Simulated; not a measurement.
# Mn3Al: tests of the settings, part 2 of 4

Aim, for Mn3Al: see how the length of the Broyden history moves the results.

DFT r2SCAN, scalar-relativistic, plane waves, PAW. The steps go on from the part before.

### Step 4. Length of the Broyden history set to 3

Contents of input.yaml:

```yaml
crystal:
  lattice:
    - [0.0, 2.858028, 2.858028]
    - [2.858028, 0.0, 2.858028]
    - [2.858028, 2.858028, 0.0]
  atoms:
    - { symbol: Mn, position: [0.75, 0.75, 0.75], spin: 3.23 }
    - { symbol: Mn, position: [0.25, 0.25, 0.25], spin: 3.23 }
    - { symbol: Mn, position: [0.0, 0.0, 0.0], spin: 0.24 }
    - { symbol: Al, position: [0.5, 0.5, 0.5] }
basis:
  ecutwfc: 500
kpoints:
  mp_grid: { grid: [12, 12, 12] }
hamiltonian:
  xc: r2scan
scf:
  occupations: { method: gaussian, width: 0.1 }
  mixing: { ndim: 3, algorithm: broyden }
  max_iter: 120
  lower_state_search: "off"
  initial_density: { chi_scale: 0, normalization: atom }
output:
  forces: true
  stress: true
  eigenvalues: true
  populations: true
magnetization:
  spin_polarized: true
```

Started as:

```
$ dft run input.yaml --threads 1 --pin off --max-ram 2560MiB --backend cpu --events-out ev --progress --plain --runs-dir out
```

Standard output:

```text
Warning: RAYON_NUM_THREADS=1 ignored (pool sized by the plan → 1); use --threads N
Engine: dft, x86_64-unknown-linux-gnu
Pseudopotentials: kind: paw
Pseudopotential: Mn, paw, valence charge 15, recommended cutoff 500 eV (meta_gga), Mn.paw
Pseudopotential: Al, paw, valence charge 3, recommended cutoff 500 eV (meta_gga), Al.paw
Functional definition: r2SCAN
  parameter k0 = 0.174
  parameter k1 = 0.065
  parameter a1 = 4.9479
  exchange = r2scan_x(k0 = k0, k1 = k1, a1 = a1)
  correlation = r2scan_c
Crystal: 4 atoms, lattice volume = 46.691 Å³
Basis set: ecut = 500 eV, 1243 PW (Γ), exchange–correlation on 120×120×120 points (64 copies of the dense FFT grid, shifted against one another)
Bands: 33, of which v1, the nominal top of the filled ones, is band 24 counted from 1 (23 counted from 0)
Symmetry: 48 space group operations
Space group: Fm-3m (ITA 225), of the structure as read, at distance tolerance 3.6e-5 Å
Magnetic group: BNS 225.116 (UNI 1618), of the structure as read, at distance tolerance 3.6e-5 Å
k-points: 72 of 1728
Non-local potential: Mn, projectors of the file, l = 0: 3, l = 1: 2, l = 2: 3, l = 3: 1
Non-local potential: Al, projectors of the file, l = 0: 2, l = 1: 2, l = 2: 1
PAW form: soft (Blöchl's): semilocal exchange-correlation on the pseudo side does not see the compensation charge
PAW frozen core: Mn, regenerated for the run's functional (the file was generated under x = pbe(κ = 0.804, μ = 0.2195149727645171), c = pbe(β = 0.06672455060314922))
PAW frozen core: Al, regenerated for the run's functional (the file was generated under x = pbe(κ = 0.804, μ = 0.2195149727645171), c = pbe(β = 0.06672455060314922))
PAW one-centre angular grid: Mn, 590 points (default); XC on 160 Gauss nodes
PAW one-centre angular grid: Al, 302 points (default); XC on 160 Gauss nodes
Initial density: superposition of atomic densities (neutral atoms: chi_scale 0, normalization atom)
Starting moments: Σ|m| = 6.7 μB on 3 of 4 sites
Initial wavefunctions: pseudopotential atomic-orbital guess
Functional: x = r2scan, c = r2scan; τ floored in thin density (d = 2e-4 eV/Å³)
iter 1 solved again at ethr=2.56e-3 eV; its pass at ethr=3.10e-3 eV (dr2=1.23e0 eV) is discarded
SCF iter   1: F=-12251.254219 eV  HF=-12251.067460 eV  |F-HF|=1.87e-1  |Δ(HF+E_count)|=         —  Δρ=4.19e-2 (↑4.19e-2 ↓3.25e-2)  dr2=1.24e0  dr2_τ=5.33e-2  dr2_m=2.27e-1  M=5.755 μB ∫|m|=6.114 μB  β_m=0.30  ethr=2.56e-3  ⟨swp⟩=1.0  Hψ=23137  notcnv=0
preconditioner: auto → Kerker (q_TF=auto, 2.741 Å⁻¹)  [metal: Δε(μ)=0.002 eV  Ē_g=6.288 eV  σ=0.100 eV  W_gap=0.01  n_scr=14 (ndim 3)  ℏωp=26.6 eV  f_vac=0.000  D(μ)=5.81/eV (n_scr^D=64)]
spin=Collinear: Kerker preconditioning applied to the charge; magnetization (m = ρ↑ − ρ↓) channel mixes plain (no charge-response kernel on spin).
SCF iter   2: F=-12251.678067 eV  HF=-12251.488623 eV  |F-HF|=1.89e-1  |Δ(HF+E_count)|=   4.21e-1  Δρ=2.41e-2 (↑1.81e-2 ↓2.41e-2)  dr2=5.84e-1  dr2_τ=7.65e-3  dr2_m=9.55e-2  M=5.924 μB ∫|m|=6.364 μB  β_m=0.30  ethr=2.56e-3  ⟨swp⟩=2.8  Hψ=9025  notcnv=0  κ⁻¹=1.0e0(r=1)
SCF iter   3: F=-12251.815066 eV  HF=-12251.762663 eV  |F-HF|=5.24e-2  |Δ(HF+E_count)|=   2.74e-1  Δρ=2.18e-2 (↑1.73e-2 ↓2.18e-2)  dr2=4.09e-1  dr2_τ=4.02e-3  dr2_m=6.68e-2  M=5.908 μB ∫|m|=6.478 μB  β_m=0.30  ethr=1.22e-3  ⟨swp⟩=2.0  Hψ=7239  notcnv=0  defer=146  κ⁻¹=4.3e-1(r=2)
SCF iter   4: F=-12251.954998 eV  HF=-12251.914389 eV  |F-HF|=4.06e-2  |Δ(HF+E_count)|=   1.52e-1  Δρ=1.66e-2 (↑1.66e-2 ↓1.56e-2)  dr2=2.83e-1  dr2_τ=1.60e-3  dr2_m=7.31e-2  M=6.020 μB ∫|m|=6.651 μB  β_m=1.00  ethr=8.52e-4  ⟨swp⟩=2.0  Hψ=6624  notcnv=0  defer=245  κ⁻¹=7.6e-3(r=3)
SCF iter   5: F=-12252.206386 eV  HF=-12252.037193 eV  |F-HF|=1.69e-1  |Δ(HF+E_count)|=   1.23e-1  Δρ=1.20e-2 (↑1.20e-2 ↓5.49e-3)  dr2=3.58e-2  dr2_τ=6.64e-4  dr2_m=2.63e-2  M=6.045 μB ∫|m|=6.910 μB  β_m=1.00  ethr=5.90e-4  ⟨swp⟩=2.5  Hψ=9998  notcnv=0  defer=248  κ⁻¹=1.8e-2(r=3)
SCF iter   6: F=-12252.298797 eV  HF=-12252.118351 eV  |F-HF|=1.80e-1  |Δ(HF+E_count)|=   8.12e-2  Δρ=8.43e-3 (↑8.43e-3 ↓2.34e-3)  dr2=6.58e-3  dr2_τ=1.85e-4  dr2_m=9.22e-3  M=6.053 μB ∫|m|=7.016 μB  β_m=1.00  ethr=7.45e-5  ⟨swp⟩=2.0  Hψ=9936  notcnv=0  defer=247  κ⁻¹=1.1e-2(r=3)
SCF iter   7: F=-12252.333784 eV  HF=-12252.199049 eV  |F-HF|=1.35e-1  |Δ(HF+E_count)|=   8.07e-2  Δρ=5.89e-3 (↑5.89e-3 ↓1.54e-3)  dr2=4.57e-3  dr2_τ=8.97e-5  dr2_m=2.99e-3  M=6.046 μB ∫|m|=7.064 μB  β_m=0.30  ethr=1.37e-5  ⟨swp⟩=2.0  Hψ=9808  notcnv=0  defer=248  κ⁻¹=1.2e-3(r=3)
SCF iter   8: F=-12252.348313 eV  HF=-12252.271125 eV  |F-HF|=7.72e-2  |Δ(HF+E_count)|=   7.21e-2  Δρ=3.40e-3 (↑3.40e-3 ↓2.49e-3)  dr2=1.89e-3  dr2_τ=3.73e-5  dr2_m=3.19e-3  M=6.036 μB ∫|m|=7.080 μB  β_m=1.20  ethr=9.52e-6  ⟨swp⟩=2.0  Hψ=9759  notcnv=0  defer=255
Mixer restart at iter 8: flushing history
spin-set hold released at iteration 8 (site moments contracting): the magnetisation degrees of freedom join the quasi-Newton model from the next iteration; the mixer history was flushed
SCF iter   9: F=-12252.360879 eV  HF=-12252.302784 eV  |F-HF|=5.81e-2  |Δ(HF+E_count)|=   3.17e-2  Δρ=1.77e-3 (↑1.77e-3 ↓7.40e-4)  dr2=1.07e-3  dr2_τ=2.20e-5  dr2_m=3.08e-4  M=6.029 μB ∫|m|=7.109 μB  β_m=1.20  ethr=3.94e-6  ⟨swp⟩=2.0  Hψ=8967  notcnv=0  defer=255  κ⁻¹=1.0e0(r=1)
SCF iter  10: F=-12252.367252 eV  HF=-12252.335924 eV  |F-HF|=3.13e-2  |Δ(HF+E_count)|=   3.31e-2  Δρ=1.36e-3 (↑1.36e-3 ↓6.56e-4)  dr2=1.53e-3  dr2_τ=8.09e-6  dr2_m=9.97e-5  M=6.022 μB ∫|m|=7.124 μB  β_m=1.20  ethr=2.22e-6  ⟨swp⟩=2.0  Hψ=9347  notcnv=0  defer=254  κ⁻¹=5.1e-1(r=2)
SCF iter  11: F=-12252.369993 eV  HF=-12252.347783 eV  |F-HF|=2.22e-2  |Δ(HF+E_count)|=   1.19e-2  Δρ=1.05e-3 (↑1.05e-3 ↓5.99e-4)  dr2=8.29e-4  dr2_τ=5.37e-6  dr2_m=5.44e-5  M=6.020 μB ∫|m|=7.129 μB  β_m=1.20  ethr=2.22e-6  ⟨swp⟩=2.0  Hψ=7322  notcnv=0  defer=253  κ⁻¹=1.3e-2(r=3)
SCF iter  12: F=-12252.373999 eV  HF=-12252.370988 eV  |F-HF|=3.01e-3  |Δ(HF+E_count)|=   2.32e-2  Δρ=7.45e-4 (↑7.45e-4 ↓5.07e-4)  dr2=8.05e-4  dr2_τ=2.61e-6  dr2_m=3.85e-5  M=6.012 μB ∫|m|=7.144 μB  β_m=1.20  ethr=1.73e-6  ⟨swp⟩=2.3  Hψ=9467  notcnv=0  defer=252  κ⁻¹=1.0e-2(r=3)
SCF iter  13: F=-12252.375099 eV  HF=-12252.374900 eV  |F-HF|=1.99e-4  |Δ(HF+E_count)|=   3.91e-3  Δρ=3.64e-4 (↑3.64e-4 ↓2.95e-4)  dr2=2.19e-4  dr2_τ=1.48e-6  dr2_m=1.30e-5  M=6.007 μB ∫|m|=7.151 μB  β_m=1.20  ethr=1.68e-6  ⟨swp⟩=2.0  Hψ=9299  notcnv=0  defer=251  κ⁻¹=1.3e-1(r=3)
SCF iter  14: F=-12252.375294 eV  HF=-12252.375019 eV  |F-HF|=2.75e-4  |Δ(HF+E_count)|=   1.18e-4  Δρ=2.05e-4 (↑1.53e-4 ↓2.05e-4)  dr2=2.29e-5  dr2_τ=4.42e-7  dr2_m=7.71e-6  M=6.002 μB ∫|m|=7.157 μB  β_m=1.20  ethr=4.57e-7  ⟨swp⟩=2.0  Hψ=8500  notcnv=0  defer=251  κ⁻¹=6.9e-2(r=3)
SCF iter  15: F=-12252.375330 eV  HF=-12252.375249 eV  |F-HF|=8.07e-5  |Δ(HF+E_count)|=   2.31e-4  Δρ=1.29e-4 (↑8.17e-5 ↓1.29e-4)  dr2=9.82e-6  dr2_τ=1.41e-7  dr2_m=2.50e-6  M=6.002 μB ∫|m|=7.157 μB  β_m=1.20  ethr=4.78e-8  ⟨swp⟩=2.0  Hψ=8002  notcnv=0  defer=251  κ⁻¹=1.3e-2(r=3)
SCF iter  16: F=-12252.375331 eV  HF=-12252.375227 eV  |F-HF|=1.04e-4  |Δ(HF+E_count)|=   2.22e-5  Δρ=8.74e-5 (↑8.74e-5 ↓8.45e-5)  dr2=3.37e-6  dr2_τ=3.44e-8  dr2_m=2.01e-6  M=6.003 μB ∫|m|=7.157 μB  β_m=1.20  ethr=2.05e-8  ⟨swp⟩=2.3  Hψ=7974  notcnv=0  defer=251  κ⁻¹=8.0e-3(r=3)
SCF iter  17: F=-12252.375335 eV  HF=-12252.375228 eV  |F-HF|=1.08e-4  |Δ(HF+E_count)|=   6.97e-7  Δρ=7.87e-5 (↑7.87e-5 ↓6.02e-5)  dr2=2.00e-6  dr2_τ=2.17e-8  dr2_m=1.10e-6  M=6.003 μB ∫|m|=7.158 μB  β_m=1.20  ethr=7.02e-9  ⟨swp⟩=2.0  Hψ=7815  notcnv=0  defer=251  κ⁻¹=1.8e-2(r=3)
SCF iter  18: F=-12252.375362 eV  HF=-12252.375357 eV  |F-HF|=5.30e-6  |Δ(HF+E_count)|=   1.29e-4  Δρ=6.11e-5 (↑6.11e-5 ↓1.89e-5)  dr2=1.12e-6  dr2_τ=1.42e-8  dr2_m=5.55e-7  M=6.002 μB ∫|m|=7.162 μB  β_m=1.20  ethr=4.17e-9  ⟨swp⟩=2.9  Hψ=8635  notcnv=0  defer=251  κ⁻¹=4.5e-2(r=3)
SCF iter  19: F=-12252.375364 eV  HF=-12252.375359 eV  |F-HF|=4.57e-6  |Δ(HF+E_count)|=   2.22e-6  Δρ=4.67e-5 (↑4.67e-5 ↓2.15e-5)  dr2=4.84e-7  dr2_τ=9.66e-9  dr2_m=4.03e-7  M=6.002 μB ∫|m|=7.163 μB  β_m=1.20  ethr=2.32e-9  ⟨swp⟩=2.1  Hψ=6325  notcnv=0  defer=251  κ⁻¹=7.6e-2(r=3)
SCF iter  20: F=-12252.375365 eV  HF=-12252.375362 eV  |F-HF|=3.57e-6  |Δ(HF+E_count)|=   2.25e-6  Δρ=3.37e-5 (↑3.37e-5 ↓1.79e-5)  dr2=3.14e-7  dr2_τ=5.56e-9  dr2_m=1.86e-7  M=6.002 μB ∫|m|=7.163 μB  β_m=1.20  ethr=1.01e-9  ⟨swp⟩=2.0  Hψ=7814  notcnv=0  defer=251  κ⁻¹=1.4e-2(r=3)
SCF iter  21: F=-12252.375366 eV  HF=-12252.375363 eV  |F-HF|=3.44e-6  |Δ(HF+E_count)|=   9.49e-7  Δρ=2.42e-5 (↑2.42e-5 ↓1.61e-5)  dr2=2.06e-7  dr2_τ=3.31e-9  dr2_m=9.24e-8  M=6.002 μB ∫|m|=7.164 μB  β_m=1.20  ethr=6.55e-10  ⟨swp⟩=2.1  Hψ=7855  notcnv=0  defer=251  κ⁻¹=2.9e-2(r=3)
SCF iter  22: F=-12252.375366 eV  HF=-12252.375363 eV  |F-HF|=3.65e-6  |Δ(HF+E_count)|=   2.27e-7  Δρ=1.98e-5 (↑1.98e-5 ↓9.82e-6)  dr2=1.05e-7  dr2_τ=1.83e-9  dr2_m=4.03e-8  M=6.002 μB ∫|m|=7.164 μB  β_m=1.20  ethr=4.29e-10  ⟨swp⟩=2.1  Hψ=8008  notcnv=0  defer=251  κ⁻¹=4.1e-2(r=3)
SCF iter  23: F=-12252.375367 eV  HF=-12252.375365 eV  |F-HF|=2.21e-6  |Δ(HF+E_count)|=   2.03e-6  Δρ=1.15e-5 (↑1.15e-5 ↓8.44e-6)  dr2=5.06e-8  dr2_τ=6.81e-10  dr2_m=1.22e-8  M=6.002 μB ∫|m|=7.165 μB  β_m=1.20  ethr=2.08e-10  ⟨swp⟩=8.8  Hψ=21148  notcnv=0  κ⁻¹=1.0e-1(r=3)
SCF iter  24: F=-12252.375367 eV  HF=-12252.375367 eV  |F-HF|=1.35e-7  |Δ(HF+E_count)|=   2.54e-6  Δρ=7.77e-6 (↑7.77e-6 ↓2.74e-6)  dr2=4.59e-8  dr2_τ=1.58e-10  dr2_m=6.03e-9  M=6.002 μB ∫|m|=7.165 μB  β_m=1.20  ethr=1.05e-10  ⟨swp⟩=5.3  Hψ=19458  notcnv=0  κ⁻¹=1.5e-1(r=3)
SCF iter  25: F=-12252.375368 eV  HF=-12252.375368 eV  |F-HF|=1.95e-8  |Δ(HF+E_count)|=   2.09e-7  Δρ=3.40e-6 (↑3.40e-6 ↓1.61e-6)  dr2=1.18e-8  dr2_τ=5.02e-11  dr2_m=1.12e-9  M=6.002 μB ∫|m|=7.166 μB  ethr=9.55e-11  ⟨swp⟩=5.0  Hψ=18358  notcnv=0
SCF 1 converged in 25 iterations: F = -12252.375368 eV  dr2 = 1.18e-8
this state was not tested for a lower state beside it, because the mixer in use, unlike msr1, does not test its closes by its own steps (another_mixer; see scf.mixing.algorithm and scf.lower_state_search)
SCF converged after 25 iterations
Magnetization: 6.0020 μB (27.0010 up, 20.9990 down)
Absolute magnetization: 7.4753 μB (∫|ρ↑−ρ↓|, with the PAW one-centre terms)
Spin contamination: 0.8943 ħ² per cell (⟨S²⟩ above its minimum at these occupations)
Per-site moments (μB) at R_I (Å): [(2.9335865735947397, 1.020989001749983), (2.933586573594741, 1.0209890017499832), (0.22141309807515613, 1.0209890017499832), (-0.07814544145504723, 1.020989001749983)]
Free energy (F): -12252.375368 eV
Harris-Foulkes:  -12252.375368 eV  (|F-HF|=1.95e-8)
Internal energy: -12252.363784 eV  (E = F + TS)
E sigma→0 (E₀):  -12252.369576 eV
Entropy (-TS):   -0.011584 eV (-2.896 meV/atom)
Fermi energy:    16.998845 eV
--- Per-component energies (eV) ---
  E_band       = -643.908930
  E_kinetic    = 948.756619
  E_local      = -5868.031494  (includes V_loc(G=0)·N_el)
  E_nonlocal   = 741.138893
  E_hartree    = 2485.144652
  E_xc         = -371.579670
  E_vxc        = -524.130137  (∫ρ·V_xc dr)
  E_paw        = -4404.671012  (= ΣΔE_a)
  E_vpaw       = -946.893348  (= ΣTr[D̂ρ^β])
  E_aug_tail   = -0.000014  (compensation charges beyond the density's cutoff)
  E_vtau       = 34.961161  (kinetic-family band-sum trace: ∫τ·v_τ [+ j·A + Jᵃ·Aᵃ] dr)
  E_ewald      = -5782.212520
  E_core_change = -0.909237  (= ΣΔE_core)
  E_smearing   = -0.011584  (= −TS)
  E_closure    = -0.000000  (closes the sum)
  Σ components = -12252.375368   (vs F -12252.375368, Δ=0.00e0)
--- Forces (eV/Å), atoms counted from 1 ---
  atom   1  Mn    -0.00000000    -0.00000000    -0.00000000
  atom   2  Mn     0.00000000    -0.00000000    -0.00000000
  atom   3  Mn    -0.00000000     0.00000000     0.00000000
  atom   4  Al    -0.00000000     0.00000000    -0.00000000
  max |Σ_I F_I| component: 8.67e-18 eV/Å
--- Stress (GPa, compression-positive) ---
       18.010246       0.000000       0.000000
        0.000000      18.010246      -0.000000
        0.000000       0.000000      18.010246
  P = ⅓ Tr σ = 18.0102 GPa (180.102 kbar)
--- Band table (eV; the first three rows and the last of 144) ---
  k-point 0 ↑: bands = ["-67.1994", "-67.1710", "-65.1108", "-34.7166", "-34.7166", "-34.7166", "-34.6466", "-34.6466", "-34.6466", "-32.6409", "-32.6409", "-32.6409", "6.6222", "12.0964", "12.0964", "12.3786", "12.3786", "12.3786", "14.6777", "14.6777", "14.6777", "15.9825", "15.9825", "16.1250", "16.1250", "16.1250", "16.2629", "16.2629", "22.9313", "22.9313", "22.9313", "23.4296", "23.4296"]
  k-point 1 ↑: bands = ["-67.1988", "-67.1715", "-65.1110", "-34.7167", "-34.7156", "-34.7156", "-34.6479", "-34.6479", "-34.6466", "-32.6411", "-32.6405", "-32.6405", "6.7290", "12.0751", "12.0751", "12.3391", "12.4733", "12.4733", "14.6462", "14.6462", "14.7057", "15.6881", "15.6881", "15.9180", "16.2441", "16.2441", "16.4018", "16.4018", "22.0666", "22.7316", "22.7316", "23.4490", "23.5819"]
  k-point 2 ↑: bands = ["-67.1972", "-67.1727", "-65.1113", "-34.7163", "-34.7128", "-34.7128", "-34.6517", "-34.6517", "-34.6474", "-32.6418", "-32.6396", "-32.6396", "7.0445", "12.0744", "12.0744", "12.2293", "12.6849", "12.6849", "14.5519", "14.5519", "14.7624", "15.3287", "15.3287", "15.3675", "16.2013", "16.2013", "16.7058", "16.7058", "20.8008", "22.4376", "22.4376", "23.2151", "23.5853"]
  k-point 71 ↓: bands = ["-64.6866", "-62.9675", "-62.9675", "-32.2649", "-32.2491", "-32.2491", "-30.5491", "-30.5155", "-30.4643", "-30.4643", "-30.4149", "-30.4144", "10.5165", "12.1284", "12.1284", "12.8947", "15.1060", "15.1799", "15.1799", "15.2640", "17.1002", "17.1002", "17.1546", "18.5279", "18.7109", "18.7109", "18.9381", "19.0687", "19.8356", "20.3691", "20.3691", "25.9445", "26.4903"]
--- Löwdin populations: 4 sites ---
  site symbol       q [e]    m [muB]
     0     Mn     14.4748     3.1532
     1     Mn     14.4748     3.1532
     2     Mn     14.6330     0.0987
     3     Al      3.8920    -0.2893
  spilling = 0.010947 (of n_electrons = 48.000000)
```

It took 34 s on 1 thread of Intel Xeon 6975P-C (Granite Rapids), shared host; peak memory 0.63 GiB.

This run gives -3063.0924 eV/atom at zero smearing, pressure 18.01 GPa and no gap on the mesh. Site moments in spheres: Mn +2.93 (×2), Mn +0.22, Al -0.08 μB; cell moment 6.00 μB. The log warns that the state wasn't tested for a lower one.

[end of part 2 of 4]
